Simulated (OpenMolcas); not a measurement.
# Ni⁴⁺ among point charges: CASSCF and CASPT2 levels and susceptibility, part 2 of 2

How does a field of 6 point charges split the states of Ni⁴⁺, and what χT follows?

OpenMolcas 26.06; ANO-RCC-VDZP, DKH2, active space 6 electrons in 5 orbitals (3d), orbitals: per spin and parity. Surroundings: 6 point charges of -1 e arranged as an octahedron (Oh), 2.01 Å from the ion. The steps go on from the part before.

### 7 CASPT2: IPEA 0.25, imaginary shift 0.1 (closed shells correlated: 3s 3p)

a.inp

```
>>> COPY JOB001 $Project.JobIph
&CASPT2
Multistate=5 1 2 3 4 5
NoMult
Frozen=2 3
IPEA=0.25
Imaginary=0.1
MaxIter=60
WThr=0.0 0.3 0.05
PrWF=0.5
NoMix
>>> COPY JOB002 $Project.JobIph
&CASPT2
Multistate=45 1 2 3 4 5 6 7 8 9 10 11 12 13 14 15 16 17 18 19 20 21 22
23 24 25 26 27 28 29 30 31 32 33 34 35 36 37 38 39 40 41 42 43 44 45
NoMult
Frozen=2 3
IPEA=0.25
Imaginary=0.1
MaxIter=60
WThr=0.0 0.3 0.05
PrWF=0.5
NoMix
>>> COPY JOB003 $Project.JobIph
&CASPT2
Multistate=50 1 2 3 4 5 6 7 8 9 10 11 12 13 14 15 16 17 18 19 20 21 22
23 24 25 26 27 28 29 30 31 32 33 34 35 36 37 38 39 40 41 42 43 44 45 46
47 48 49 50
NoMult
Frozen=2 3
IPEA=0.25
Imaginary=0.1
MaxIter=60
WThr=0.0 0.3 0.05
PrWF=0.5
NoMix
```

Command:

```console
$ OMP_NUM_THREADS=1 MOLCAS_MEM=1689 MOLCAS_PROJECT=a pymolcas a.inp > a.log
```

What it wrote:

```text
Orbital specifications:
      -----------------------

      Symmetry species                           1   2
                                                ag  au
      Frozen orbitals                            2   3
      Inactive orbitals                          1   3
      Active orbitals                            5   0
      Secondary orbitals                         7  13
      Deleted orbitals                           0   0
      Number of basis functions                 15  19
Type of calculation                        SS-CASPT2
      Fock operator                              state-specific
      IPEA shift                                 0.25
      Real shift                                 0.00
      Imaginary shift                            0.10
      The input orbitals will be transformed to quasi-canonical
Reference energy:       -1521.3224245023
      E2 (Non-variational):      -0.2943224225
      Shift correction:          -0.0000512046
      E2 (Variational):          -0.2943736271
      Total energy:           -1521.6167981294
      Residual norm:              0.0000004349
      Reference weight:           0.96520
      Contributions to the CASPT2 correlation energy
      Active & Virtual Only:         -0.0842853863
      One Inactive Excited:          -0.1467623956
      Two Inactive Excited:          -0.0632746405
Reference energy:       -1521.3224245023
      E2 (Non-variational):      -0.2943221817
      Shift correction:          -0.0000511782
      E2 (Variational):          -0.2943733600
      Total energy:           -1521.6167978622
      Residual norm:              0.0000004314
      Reference weight:           0.96521
      Contributions to the CASPT2 correlation energy
      Active & Virtual Only:         -0.0842842905
      One Inactive Excited:          -0.1467631509
      Two Inactive Excited:          -0.0632747403
::    CASPT2 Root  1     Total energy:  -1521.61679813
::    CASPT2 Root  2     Total energy:  -1521.61679786
::    CASPT2 Root  3     Total energy:  -1521.61679780
::    CASPT2 Root  4     Total energy:  -1521.61084473
::    CASPT2 Root  5     Total energy:  -1521.61084212
Orbital specifications:
      -----------------------

      Symmetry species                           1   2
                                                ag  au
      Frozen orbitals                            2   3
      Inactive orbitals                          1   3
      Active orbitals                            5   0
      Secondary orbitals                         7  13
      Deleted orbitals                           0   0
      Number of basis functions                 15  19
Type of calculation                        SS-CASPT2
      Fock operator                              state-specific
      IPEA shift                                 0.25
      Real shift                                 0.00
      Imaginary shift                            0.10
      The input orbitals will be transformed to quasi-canonical
Reference energy:       -1521.1909479420
      E2 (Non-variational):      -0.2976730867
      Shift correction:          -0.0000506897
      E2 (Variational):          -0.2977237765
      Total energy:           -1521.4886717185
      Residual norm:              0.0000001389
      Reference weight:           0.96494
      Contributions to the CASPT2 correlation energy
      Active & Virtual Only:         -0.0831867653
      One Inactive Excited:          -0.1572340435
      Two Inactive Excited:          -0.0572522779
Reference energy:       -1521.1909479420
      E2 (Non-variational):      -0.2976670728
      Shift correction:          -0.0000507082
      E2 (Variational):          -0.2977177810
      Total energy:           -1521.4886657230
      Residual norm:              0.0000001435
      Reference weight:           0.96493
      Contributions to the CASPT2 correlation energy
      Active & Virtual Only:         -0.0831786016
      One Inactive Excited:          -0.1572360265
      Two Inactive Excited:          -0.0572524446
::    CASPT2 Root  1     Total energy:  -1521.48867172
::    CASPT2 Root  2     Total energy:  -1521.48866572
::    CASPT2 Root  3     Total energy:  -1521.48868419
::    CASPT2 Root  4     Total energy:  -1521.48704651
::    CASPT2 Root  5     Total energy:  -1521.48710204
::    CASPT2 Root  6     Total energy:  -1521.48708881
::    CASPT2 Root  7     Total energy:  -1521.48514488
::    CASPT2 Root  8     Total energy:  -1521.48512540
::    CASPT2 Root  9     Total energy:  -1521.48513960
::    CASPT2 Root 10     Total energy:  -1521.48395985
::    CASPT2 Root 11     Total energy:  -1521.48412688
::    CASPT2 Root 12     Total energy:  -1521.49080961
::    CASPT2 Root 13     Total energy:  -1521.49084523
::    CASPT2 Root 14     Total energy:  -1521.49081109
::    CASPT2 Root 15     Total energy:  -1521.47812915
::    CASPT2 Root 16     Total energy:  -1521.47808848
::    CASPT2 Root 17     Total energy:  -1521.47797257
::    CASPT2 Root 18     Total energy:  -1521.47715448
::    CASPT2 Root 19     Total energy:  -1521.47708471
::    CASPT2 Root 20     Total energy:  -1521.47707905
::    CASPT2 Root 21     Total energy:  -1521.47635528
::    CASPT2 Root 22     Total energy:  -1521.45973724
::    CASPT2 Root 23     Total energy:  -1521.45974466
::    CASPT2 Root 24     Total energy:  -1521.45972634
::    CASPT2 Root 25     Total energy:  -1521.45620949
::    CASPT2 Root 26     Total energy:  -1521.45609067
::    CASPT2 Root 27     Total energy:  -1521.45447421
::    CASPT2 Root 28     Total energy:  -1521.45447135
::    CASPT2 Root 29     Total energy:  -1521.45495047
::    CASPT2 Root 30     Total energy:  -1521.45374354
Orbital specifications:
      -----------------------

      Symmetry species                           1   2
                                                ag  au
      Frozen orbitals                            2   3
      Inactive orbitals                          1   3
      Active orbitals                            5   0
      Secondary orbitals                         7  13
      Deleted orbitals                           0   0
      Number of basis functions                 15  19
Type of calculation                        SS-CASPT2
      Fock operator                              state-specific
      IPEA shift                                 0.25
      Real shift                                 0.00
      Imaginary shift                            0.10
      The input orbitals will be transformed to quasi-canonical
Reference energy:       -1521.1274415665
      E2 (Non-variational):      -0.2949678648
      Shift correction:          -0.0000479892
      E2 (Variational):          -0.2950158540
      Total energy:           -1521.4224574205
      Residual norm:              0.0000000935
      Reference weight:           0.96594
      Contributions to the CASPT2 correlation energy
      Active & Virtual Only:         -0.0815415451
      One Inactive Excited:          -0.1576819951
      Two Inactive Excited:          -0.0557443246
Reference energy:       -1521.1257069879
      E2 (Non-variational):      -0.2970077994
      Shift correction:          -0.0000497736
      E2 (Variational):          -0.2970575729
      Total energy:           -1521.4227645608
      Residual norm:              0.0000001211
      Reference weight:           0.96529
      Contributions to the CASPT2 correlation energy
      Active & Virtual Only:         -0.0820532881
      One Inactive Excited:          -0.1601434586
      Two Inactive Excited:          -0.0548110526
::    CASPT2 Root  1     Total energy:  -1521.42245742
::    CASPT2 Root  2     Total energy:  -1521.42276456
::    CASPT2 Root  3     Total energy:  -1521.42299921
::    CASPT2 Root  4     Total energy:  -1521.42308671
::    CASPT2 Root  5     Total energy:  -1521.42193107
::    CASPT2 Root  6     Total energy:  -1521.42192024
::    CASPT2 Root  7     Total energy:  -1521.42194930
::    CASPT2 Root  8     Total energy:  -1521.41917665
::    CASPT2 Root  9     Total energy:  -1521.41826300
::    CASPT2 Root 10     Total energy:  -1521.41804896
::    CASPT2 Root 11     Total energy:  -1521.41716234
::    CASPT2 Root 12     Total energy:  -1521.41747965
::    CASPT2 Root 13     Total energy:  -1521.41750640
::    CASPT2 Root 14     Total energy:  -1521.42093381
::    CASPT2 Root 15     Total energy:  -1521.41871089
::    CASPT2 Root 16     Total energy:  -1521.41885900
::    CASPT2 Root 17     Total energy:  -1521.42020543
::    CASPT2 Root 18     Total energy:  -1521.41802006
::    CASPT2 Root 19     Total energy:  -1521.41790903
::    CASPT2 Root 20     Total energy:  -1521.41204280
::    CASPT2 Root 21     Total energy:  -1521.41204192
::    CASPT2 Root 22     Total energy:  -1521.41198836
::    CASPT2 Root 23     Total energy:  -1521.39306625
::    CASPT2 Root 24     Total energy:  -1521.38926919
::    CASPT2 Root 25     Total energy:  -1521.38931677
::    CASPT2 Root 26     Total energy:  -1521.38927556
::    CASPT2 Root 27     Total energy:  -1521.38339900
::    CASPT2 Root 28     Total energy:  -1521.38339463
::    CASPT2 Root 29     Total energy:  -1521.34160658
::    CASPT2 Root 30     Total energy:  -1521.33974458
```

Time for this run: 4.9 s (1 thread of Arm Neoverse V2, shared host).

SS-CASPT2: lowest energy less the reference's lowest, -0.2944 hartree; reference weights 0.956 to 0.966.

States without spin-orbit coupling:

| state | degeneracy | E (cm-1) | free-ion L (%) |
| --- | --- | --- | --- |
| 5T2 | 3 | 0 | D (100) |
| 5E | 2 | 1307 | D (100) |
| 3T1 | 3 | 27649 | P (82) |
| 3T1 | 3 | 28120 | H (98) |
| 3T2 | 3 | 28470 | H (99) |
| 3T1 | 3 | 28896 | H (96) |
| 3E | 2 | 29136 | H (100) |
| 3T2 | 3 | 30449 | F (97) |
| 3T1 | 3 | 30659 | F (80) |
| 3A2 | 1 | 30824 | F (100) |
| 3T2 | 3 | 34471 | G (98) |
| 3E | 2 | 35258 | G (100) |
| 3T1 | 3 | 35591 | G (97) |
| 3A1 | 1 | 35786 | G (100) |
| 1T1 | 3 | 42545 | I (93) |
| 1A1 | 1 | 42653 | I (87) |
| 1T2 | 3 | 42768 | I (99) |
| 1A1 | 1 | 42987 | G (86) |
| 1T1 | 3 | 43355 | G (93) |
| 1A2 | 1 | 43373 | I (100) |
| 3T2 | 3 | 43515 | D (100) |
| 1E | 2 | 43597 | I (93) |
| 1E | 2 | 43639 | G (93) |
| 1T2 | 3 | 43767 | I (98) |

With spin-orbit coupling:

```tsv
E (cm-1)	Degeneracy	Label	2S+1
0	3	T2	5
210	2	E	5
270	3	T1	5
440	1	A1	5
910	3	T1	5
1100	3	T2	5
2090	1	A2	5
2250	3	T2	5
2370	2	E	5
2560	3	T1	5
2720	1	A1	5
27300	3	T2	3
27310	2	E	3
28500	2	E	3
28550	3	T2	3
28800	1	A2	3
28860	3	T1	3
28940	1	A1	3
29000	3	T2	3
29140	3	T1	3
29300	1	A1	3
29350	3	T1	3
29400	2	E	3
29450	3	T2	3
```

Powder χT (cm³ K/mol): 3.60 at 2 K, 3.63 at 5 K, 3.69 at 10 K, 3.80 at 20 K, 4.14 at 50 K, 4.60 at 100 K, 4.87 at 150 K, 5.01 at 200 K, 5.09 at 250 K, 5.13 at 300 K.

### 8 The methods side by side

A. CASSCF
B. SS-CASPT2, IPEA 0.25, imaginary shift 0.1 (closed shells correlated: 3s 3p)

| method | ground state | first state of that spin (cm-1) | first gap with spin-orbit (cm-1) | χT at 300 K |
| --- | --- | --- | --- | --- |
| A | 5T2 | 5E 1147 | 191.4 | 5.21 |
| B | 5T2 | 5E 1307 | 207.5 | 5.13 |

### 9 What came out

The summary covers parts 1 to 2.

```
                                            quantity                                                                        value
                                              method  SS-CASPT2, IPEA 0.25, imaginary shift 0.1 (closed shells correlated: 3s 3p)
                              spin-free ground state                                              5T2, 3-fold in its orbital part
first state of the same spin within the active space                                                              5E at 1310 cm⁻¹
                                        lowest level                                                                    3-fold T2
                                          next level                                                                   207.5 cm⁻¹
                                         χT at 300 K                                                               5.13 cm³ K/mol
                           effective moment at 300 K                                                                      6.41 μB
```

Cost by method:

| method | time of its own steps | time with the reference |
| --- | --- | --- |
| A. CASSCF | 20 s | 20 s |
| B. SS-CASPT2, IPEA 0.25, imaginary shift 0.1, +3s 3p | 4.9 s | 25 s |

Times are of one thread on a shared host.

In words: The spin-free ground state (5T2) comes to 100 % from free-ion D terms and keeps the highest spin of the shell. χT at 300 K is 5.13, against 3.01 cm³ K/mol for the spin alone, so orbital moment adds to it. An active space of the d shell alone favours high spin; real ions in strong fields can be low spin. CASPT2 does not keep the components of a term degenerate, and the means are used. The field of point charges can differ much from that of real complexes. With metal d orbitals alone active, the gaps between spin states are rough; where two lie within a few thousand cm-1, their order is open. This is an electrostatic model: the charges have no orbitals.
